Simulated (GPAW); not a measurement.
# TeAs (Fm-3m) in GPAW: convergence with smearing width (eV)

Aim: find how far smearing width (eV) must go before the results for TeAs settle, at PBEsol+D3(BJ). This setting moves, with any that are tied to it; all else stays.

Everything below comes from runs of GPAW 26.7.0. Logs are shortened: lines on timing, memory, paths and dates and some standing lists are left out, and cuts for length are marked. The log counts tension as positive stress, the text compression.

## (1) The crystal as given

Symmetry: Fm-3m, No. 225, cubic system. Conventional cell: a = 5.935 Å, b = 5.935 Å, c = 5.935 Å, α = 90.00°, β = 90.00°, γ = 90.00°. Te (site symmetry m-3m) has 6 As at 2.97 Å as nearest neighbours. Around As (site symmetry m-3m) lie 6 Te at 2.97 Å.

The cell comes from a database or a generator and needn't be the stable form of this composition.

## (2) With smearing width (eV) 0.4

File run.py:

```python
import json
import numpy as np
from ase import Atoms
from ase.calculators.mixing import SumCalculator
from ase.constraints import FixSymmetry
from ase.io import read, write
from ase.optimize import BFGS
from dftd3.ase import DFTD3
from phonopy import Phonopy
from phonopy.structure.atoms import PhonopyAtoms
from gpaw import GPAW, PW, setup_paths

setup_paths.insert(0, '.')

atoms = read('POSCAR')

calc = GPAW(mode=PW(450),
            xc='PBEsol',
            kpts={'size': (8, 8, 8), 'gamma': True},
            occupations={'name': 'fermi-dirac', 'width': 0.4},
            nbands=13,
            convergence={'density': 1e-06, 'eigenstates': 1e-09},
            maxiter=150,
            txt='gpaw.txt')
atoms.calc = SumCalculator([calc, DFTD3(method='pbesol', damping='d3bj')])
atoms.set_constraint(FixSymmetry(atoms))
BFGS(atoms, trajectory='relax.traj', logfile='-').run(fmax=0.005, steps=40)
atoms.set_constraint()
energy = atoms.get_potential_energy()
forces = atoms.get_forces()
stress = atoms.get_stress()
calc.write('gs.gpw')
write('result.traj', atoms)
print('Cell:', atoms.cell.cellpar().round(4))
print(atoms.get_scaled_positions().round(5))

def force_constants(scale):
    unit = PhonopyAtoms(symbols=atoms.get_chemical_symbols(), cell=atoms.cell[:] * scale**(1 / 3),
                        scaled_positions=atoms.get_scaled_positions())
    ph = Phonopy(unit, supercell_matrix=np.diag([1, 1, 1]), primitive_matrix=np.eye(3), symprec=1e-4)
    ph.generate_displacements(distance=0.01)
    forces = []
    for i, sc in enumerate(ph.supercells_with_displacements):
        a = Atoms(sc.symbols, cell=sc.cell, scaled_positions=sc.scaled_positions, pbc=True)
        c = GPAW(mode=PW(450),
                 xc='PBEsol',
                 kpts={'size': (8, 8, 8), 'gamma': True},
                 occupations={'name': 'fermi-dirac', 'width': 0.4},
                 nbands=13,
                 convergence={'density': 1e-06, 'eigenstates': 1e-09},
                 maxiter=150,
                 txt=f'disp-{scale:.3f}-{i:02d}.txt')
        a.calc = SumCalculator([c, DFTD3(method='pbesol', damping='d3bj')])
        f = a.get_forces()
        forces.append(f - f.mean(axis=0))
        print(f'displacement {i}: drift', f.mean(axis=0).round(5), flush=True)
    ph.forces = forces
    ph.produce_force_constants()
    ph.symmetrize_force_constants()
    return ph

qpoints = [[0.0, 0.0, 0.0]]
results = {}
for scale in [1.0]:
    ph = force_constants(scale)
    ph.run_qpoints(qpoints)
    nu = ph.qpoints.frequencies * 33.35641  # THz to cm^-1
    results[f'{scale:.3f}'] = nu.tolist()
    for qp, f in zip(qpoints, nu):
        print(scale, np.round(qp, 4), f.round(2))
json.dump(results, open('phonons.json', 'w'))
```

File POSCAR:

```
TeAs
1.0
    0.0000000000      2.9676670000      2.9676670000
    2.9676670000      0.0000000000      2.9676670000
    2.9676670000      2.9676670000      0.0000000000
Te As
1 1
Direct
    0.5000000000      0.5000000000      0.5000000000
    0.0000000000      0.0000000000      0.0000000000
```

Potentials or basis: PAW data sets generated in the run's folder for this functional, pw.

Run with:

```sh
$ gpaw-setup -f PBEsol As Te
$ OMP_NUM_THREADS=1 python run.py
```

gpaw.txt:

```text
__  _  _
 | _ |_)|_||  |
 |__||  | ||/\| - 26.7.0

Input parameters:
  mode=PW(ecut=450.00000000000006),
  convergence={'density': 1e-06, 'eigenstates': 1e-09},
  kpts=MonkhorstPack(size=(8, 8, 8), gamma=True),
  maxiter=150,
  nbands=13,
  occupations=Occupations(name='fermi-dirac', width=0.4),
  xc=XC(name='PBEsol')

Diagonalizing LCAO Hamiltonian
Converting LCAO to pw mode

                Te

       As

Atoms  # Å, Bohr magnetons
|   | symbol |        x |        y |        z |    initial magnetic moments |
|---|--------|----------|----------|----------|-----------------------------|
| 0 |     Te | 2.967667 | 2.967667 | 2.967667 | ( 0.0000,  0.0000,  0.0000) |
| 1 |     As | 0.000000 | 0.000000 | 0.000000 | ( 0.0000,  0.0000,  0.0000) |

Unit cell  # Å
| periodic |        x |        y |        z |  lengths |    angles |
|----------|----------|----------|----------|----------|-----------|
|      yes | 0.000000 | 2.967667 | 2.967667 | 4.196915 | 60.000000 |
|      yes | 2.967667 | 0.000000 | 2.967667 | 4.196915 | 60.000000 |
|      yes | 2.967667 | 2.967667 | 0.000000 | 4.196915 | 60.000000 |

Number of symmetries: 48
Symmetry operations  # r_c * U_cc + t_c -> r_c
|    | kind |            matrix            |
|----|------|------------------------------|
|  0 |  σ   |  1, 0, 0,  1, 0,-1,  1,-1, 0 |
|  1 |  C2  |  1, 0, 0,  1,-1, 0,  1, 0,-1 |
|  2 |  E   |  1, 0, 0,  0, 1, 0,  0, 0, 1 |
|  3 |  σ   |  1, 0, 0,  0, 0, 1,  0, 1, 0 |
|  4 |  C4  |  1, 0,-1,  1, 0, 0,  1,-1, 0 |
|  5 |  S6  |  1, 0,-1,  1,-1, 0,  1, 0, 0 |
|  6 |  σ   |  1, 0,-1,  0, 1,-1,  0, 0,-1 |
|  7 |  C3  |  1, 0,-1,  0, 0,-1,  0, 1,-1 |
|  8 |  S6  |  1,-1, 0,  1, 0, 0,  1, 0,-1 |
|  9 |  C4  |  1,-1, 0,  1, 0,-1,  1, 0, 0 |
| 10 |  C3  |  1,-1, 0,  0,-1, 1,  0,-1, 0 |
| 11 |  σ   |  1,-1, 0,  0,-1, 0,  0,-1, 1 |
| 12 |  σ   |  0, 1, 0,  1, 0, 0,  0, 0, 1 |
| 13 |  C4  |  0, 1, 0,  0, 1,-1, -1, 1, 0 |
| 14 |  C3  |  0, 1, 0,  0, 0, 1,  1, 0, 0 |
| 15 |  S6  |  0, 1, 0, -1, 1, 0,  0, 1,-1 |
| 16 |  C2  |  0, 1,-1,  1, 0,-1,  0, 0,-1 |
| 17 |  σ   |  0, 1,-1,  0, 1, 0, -1, 1, 0 |
| 18 |  S4  |  0, 1,-1,  0, 0,-1,  1, 0,-1 |
| 19 |  C4  |  0, 1,-1, -1, 1, 0,  0, 1, 0 |
| 20 |  C3  |  0, 0, 1,  1, 0, 0,  0, 1, 0 |
| 21 |  σ   |  0, 0, 1,  0, 1, 0,  1, 0, 0 |
| 22 |  S6  |  0, 0, 1,  0,-1, 1, -1, 0, 1 |
| 23 |  C4  |  0, 0, 1, -1, 0, 1,  0,-1, 1 |
| 24 |  S4  |  0, 0,-1,  1, 0,-1,  0, 1,-1 |
| 25 |  C3  |  0, 0,-1,  0, 1,-1,  1, 0,-1 |
| 26 |  C2  |  0, 0,-1,  0,-1, 0, -1, 0, 0 |
| 27 |  S6  |  0, 0,-1, -1, 0, 0,  0,-1, 0 |
| 28 |  S4  |  0,-1, 1,  1,-1, 0,  0,-1, 0 |
| 29 |  C4  |  0,-1, 1,  0, 0, 1, -1, 0, 1 |
| 30 |  C2  |  0,-1, 1,  0,-1, 0,  1,-1, 0 |
| 31 |  σ   |  0,-1, 1, -1, 0, 1,  0, 0, 1 |
| 32 |  C3  |  0,-1, 0,  1,-1, 0,  0,-1, 1 |
| 33 |  S6  |  0,-1, 0,  0, 0,-1, -1, 0, 0 |
| 34 |  S4  |  0,-1, 0,  0,-1, 1,  1,-1, 0 |
| 35 |  C2  |  0,-1, 0, -1, 0, 0,  0, 0,-1 |
| 36 |  C2  | -1, 1, 0,  0, 1, 0,  0, 1,-1 |
| 37 |  S6  | -1, 1, 0,  0, 1,-1,  0, 1, 0 |
| 38 |  S4  | -1, 1, 0, -1, 0, 1, -1, 0, 0 |
| 39 |  C3  | -1, 1, 0, -1, 0, 0, -1, 0, 1 |
| 40 |  S6  | -1, 0, 1,  0, 0, 1,  0,-1, 1 |
| 41 |  C2  | -1, 0, 1,  0,-1, 1,  0, 0, 1 |
| 42 |  C3  | -1, 0, 1, -1, 1, 0, -1, 0, 0 |
| 43 |  S4  | -1, 0, 1, -1, 0, 0, -1, 1, 0 |
| 44 |  C2  | -1, 0, 0,  0, 0,-1,  0,-1, 0 |
| 45 |  i   | -1, 0, 0,  0,-1, 0,  0, 0,-1 |
| 46 |  σ   | -1, 0, 0, -1, 1, 0, -1, 0, 1 |
| 47 |  C2  | -1, 0, 0, -1, 0, 1, -1, 1, 0 |

BZ-sampling:
  Number of BZ points: 512
  Number of IBZ points: 29

  Monkhorst-Pack size: [8, 8, 8]
  Monkhorst-Pack shift: [0.0625, 0.0625, 0.0625]

K-points  # in reciprocal-cell coordinates
|     |                                coordinates |     weight |
|-----|--------------------------------------------|------------|
|   0 | (  0.00000000,   0.00000000,   0.00000000) | 0.00195312 |
|   1 | (  0.12500000,   0.12500000,   0.00000000) | 0.01171875 |
|   2 | (  0.12500000,   0.12500000,   0.12500000) | 0.01562500 |
|   3 | (  0.25000000,   0.12500000,   0.12500000) | 0.02343750 |
|   4 | (  0.25000000,   0.25000000,   0.00000000) | 0.01171875 |
|   5 | (  0.25000000,   0.25000000,   0.12500000) | 0.04687500 |
|   6 | (  0.25000000,   0.25000000,   0.25000000) | 0.01562500 |
|   7 | (  0.37500000,   0.25000000,  -0.37500000) | 0.04687500 |
|   8 | (  0.37500000,   0.25000000,   0.12500000) | 0.04687500 |
|   9 | (  0.37500000,   0.25000000,   0.25000000) | 0.04687500 |
| ... |                                            |            |
|  28 | (  0.50000000,   0.50000000,   0.50000000) | 0.00781250 |

Plane wave coefficients: 1158
Cutoff: 450.00000000000006 eV

Spin-components: 1 (collinear spins)
Bands:           13
Projectors:      10
Spin-degeneracy: 2
Datatype:        complex128

Parallelization:
  kpt:    1
  domain: 1
  band:   1

Density:
  Valence electrons: 11.0
  Components: 1
  Grid points: [21 21 21]
  Charge: 0.0  # |e|

Potential:
  Grid points: [21 21 21]

species:
  Te:
    name:    Tellurium
    Z:       52.0
    valence: 6
    core:    46
    charge:  0.0  # [|e|]
    compensation charges:
      type: gauss
      rc: 0.36  # [Å]
      lmax: 2
    cutoffs:
      filter: 2.09  # [Å]
      core: 3.17  # [Å]
    projectors
    | kind |    occ | energy [eV] | rcut [Å] |
    |------|--------|-------------|----------|
    |   5s |  2.000 |     -15.132 |    1.180 |
    |   5p |  4.000 |      -5.970 |    1.196 |
    |    s |        |      12.080 |    1.180 |
    |    p |        |      21.241 |    1.196 |
    |    d |        |       0.000 |    1.238 |

    Using partial waves for Te as LCAO basis

  As:
    name:    Arsenic
    Z:       33.0
    valence: 5
    core:    28
    charge:  0.0  # [|e|]
    compensation charges:
      type: gauss
      rc: 0.33  # [Å]
      lmax: 2
    cutoffs:
      filter: 1.87  # [Å]
      core: 2.96  # [Å]
    projectors
    | kind |    occ | energy [eV] | rcut [Å] |
    |------|--------|-------------|----------|
    |   4s |  2.000 |     -14.495 |    1.058 |
    |   4p |  3.000 |      -5.197 |    1.058 |
    |    s |        |      12.716 |    1.058 |
    |    p |        |      22.014 |    1.058 |
    |    d |        |       0.000 |    1.058 |

    Using partial waves for As as LCAO basis

Reference energy: -246171.351657  # eV

eigensolver:
  PPCG
  Converge bands: occupied
  niter=2

density mixing:
  MSR1-Mixer
  Pratt-step length: 0.05
  Maximum mixing coefficient: 0.75
  Old densities: 10
  SVD Regularization: 0.005
  Good broyden scale: 1.0
  Trust region scale: 1.0
  Backstep threshold: 4.0
  History deletion threshold: 6.0
  Fourier metric: weight=20.0, sigma=0.015

occupation numbers:
  Fermi-Dirac:
    width: 0.4000  # eV

poisson solver:
  ecut: 3600.0000000000005  # eV

xc functional:
  name: PBEsol with 2 nearest neighbor stencil

convergence criteria:
- Maximum integral of absolute [dens]ity change: 1e-06 electrons / valence electron
- Maximum integral of absolute [eigenst]ate change: 1e-09 eV^2 / valence electron
- Maximum [total energy] change in last 3 cyles: 0.0005 eV / valence electron
maximum number of iterations: 150

SCF iterations
|iter     | |      energy | eigst |  dens |
|---------|-|-------------|-------|-------|
|iter:   1| |   -8.553983 | -0.50 |       |
|iter:   2| |   -8.552290 | -2.62 | -1.35 |
|iter:   3| |   -8.537390 | -3.35 | -1.38 |
|iter:   4| |   -8.536899 | -4.82 | -1.94 |
|iter:   5| |   -8.536909c| -5.50 | -2.51 |
|iter:   6| |   -8.536929c| -6.29 | -3.12 |
|iter:   7| |   -8.536929c| -7.19 | -3.70 |
|iter:   8| |   -8.536929c| -8.91 | -4.62 |
|iter:   9| |   -8.536929c| -9.34c| -5.52 |
|iter:  10| |   -8.536929c| -9.84c| -6.22c|

Converged in 10 steps
Energy contributions relative to reference atoms: (reference = -246171.351657)

Energy contributions:
  Kinetic:           7.255917
  Coulomb:          -7.478881
  Zero:              0.084398
  External:          0.000000
  Xc:               -8.129744
  Entropy:          -0.537240
  Spinorbit:         0.000000
  ----------------------------
  Free energy:      -8.805549
  Extrapolated:     -8.536929

dipole moment: (-19.807968, -19.807968, -19.807968)  # |e|*Ang

Fermi level: 6.722
Eigenvalues  # (at kpt = [0.000, 0.000, 0.000])
| band index |      eig [eV] | occ [0-2] |
|------------|---------------|-----------|
|          0 |        -7.443 |     2.000 |
|          1 |        -0.279 |     2.000 |
|          2 |         4.196 |     1.996 |
|          3 |         4.196 |     1.996 |
|          4 |         4.196 |     1.996 |
|          5 |         9.074 |     0.006 |
|          6 |         9.074 |     0.006 |
|          7 |         9.074 |     0.006 |
|          8 |        11.729 |     0.000 |
|          9 |        11.729 |     0.000 |
|         10 |        11.729 |     0.000 |
|         11 |        13.856 |     0.000 |
|         12 |        13.857 |     0.000 |

No gap
No difference between direct/indirect transitions

Forces  # eV/Ang
|        x |        y |        z |
|----------|----------|----------|
|  0.00000 | -0.00000 | -0.00000 |  # Te   0
| -0.00000 |  0.00000 |  0.00000 |  # As   1

Stress tensor  # eV/Ang^3
|        x |        y |        z |
|----------|----------|----------|
| 0.014722 | 0.000000 | 0.000000 |
| 0.000000 | 0.014722 | 0.000000 |
| 0.000000 | 0.000000 | 0.014722 |

# Writing to gs.gpw (mode='')
```

Run time: 76 s. Hardware: 1 thread of Arm Neoverse V1, shared host; peak memory 0.26 GiB.

What came out:

```yaml
Free_energy: -9.6211 eV
Pressure_after_relaxing: -4.9 GPa
Band_gap_on_the_k_mesh: none (metal or under the smearing width)
Highest_phonon_frequency_at_Γ: 112 cm⁻¹
Dispersion_energy_per_atom: -0.408 eV
```

## (3) With smearing width (eV) 0.25

Changes to run.py since step 2:

```diff
@@ -19,3 +19,3 @@
             kpts={'size': (8, 8, 8), 'gamma': True},
-            occupations={'name': 'fermi-dirac', 'width': 0.4},
+            occupations={'name': 'fermi-dirac', 'width': 0.25},
             nbands=13,
@@ -48,3 +48,3 @@
                  kpts={'size': (8, 8, 8), 'gamma': True},
-                 occupations={'name': 'fermi-dirac', 'width': 0.4},
+                 occupations={'name': 'fermi-dirac', 'width': 0.25},
                  nbands=13,
```

POSCAR is that of step 2.

Potentials or basis: PAW data sets generated in the run's folder for this functional, pw.

Run with:

```sh
$ gpaw-setup -f PBEsol As Te
$ OMP_NUM_THREADS=1 python run.py
```

It took 75 s on 1 thread of Arm Neoverse V1, shared host; peak memory 0.26 GiB.

Results (log left out):

- Free energy: -9.4580 eV
- Pressure after relaxing: -5.4 GPa
- Band gap on the k mesh: none (metal or under the smearing width)
- Highest phonon frequency at Γ: 126 cm⁻¹
- Dispersion energy per atom: -0.408 eV

## (4) With smearing width (eV) 0.15

Changes to run.py since step 3:

```diff
@@ -19,3 +19,3 @@
             kpts={'size': (8, 8, 8), 'gamma': True},
-            occupations={'name': 'fermi-dirac', 'width': 0.25},
+            occupations={'name': 'fermi-dirac', 'width': 0.15},
             nbands=13,
@@ -48,3 +48,3 @@
                  kpts={'size': (8, 8, 8), 'gamma': True},
-                 occupations={'name': 'fermi-dirac', 'width': 0.25},
+                 occupations={'name': 'fermi-dirac', 'width': 0.15},
                  nbands=13,
```

POSCAR is that of step 3.

Run with:

```sh
$ gpaw-setup -f PBEsol As Te
$ OMP_NUM_THREADS=1 python run.py
```

Wall time 75 s (1 thread of Arm Neoverse V1, shared host); peak memory 0.26 GiB.

Results (log left out):

* Free energy: -9.3923 eV
* Pressure after relaxing: -5.7 GPa
* Band gap on the k mesh: none (metal or under the smearing width)
* Highest phonon frequency at Γ: 137 cm⁻¹
* Dispersion energy per atom: -0.408 eV

## (5) With smearing width (eV) 0.1

Changes to run.py since step 4:

```diff
@@ -19,3 +19,3 @@
             kpts={'size': (8, 8, 8), 'gamma': True},
-            occupations={'name': 'fermi-dirac', 'width': 0.15},
+            occupations={'name': 'fermi-dirac', 'width': 0.1},
             nbands=13,
@@ -48,3 +48,3 @@
                  kpts={'size': (8, 8, 8), 'gamma': True},
-                 occupations={'name': 'fermi-dirac', 'width': 0.15},
+                 occupations={'name': 'fermi-dirac', 'width': 0.1},
                  nbands=13,
```

POSCAR is that of step 4.

Run with:

```sh
$ gpaw-setup -f PBEsol As Te
$ OMP_NUM_THREADS=1 python run.py
```

Run time: 74 s. Hardware: 1 thread of Arm Neoverse V1, shared host; peak memory 0.26 GiB.

It converged, with:

- Free energy: -9.3728 eV
- Pressure after relaxing: -5.7 GPa
- Band gap on the k mesh: none (metal or under the smearing width)
- Highest phonon frequency at Γ: 140 cm⁻¹
- Dispersion energy per atom: -0.408 eV

## (6) The series at a glance

```
smearing width (eV)  energy less the tightest run, at zero smearing (meV/atom)  pressure (GPa)  highest phonon frequency (cm⁻¹)  SCF cycles  CPU time (s)  peak memory (GiB)
                0.4                                                       2.55           -4.87                              112          10            75               0.26
               0.25                                                       1.78           -5.43                              126          10            75               0.26
               0.15                                                       0.58           -5.66                              137          10            75               0.26
                0.1                                                       0.00           -5.70                              140          10            74               0.26
```

Against the tightest run, the energy stays within 1 meV/atom from 0.15 on; the pressure stays within 0.1 GPa from 0.15 on. Not settled before the last step: the highest phonon frequency (to 2 cm⁻¹). Narrower smearing needs a denser k mesh, so at a fixed mesh the narrowest width isn't the most accurate. The tightest run that finished is the yardstick and may itself not be fully converged.

Caveats: the cell is more than 3 GPa from zero pressure, which shifts response properties; the cutoff is short for stress and forces, so pressures can be off by a GPa or more; pairwise dispersion overbinds metals, which lowers pressure and volume.
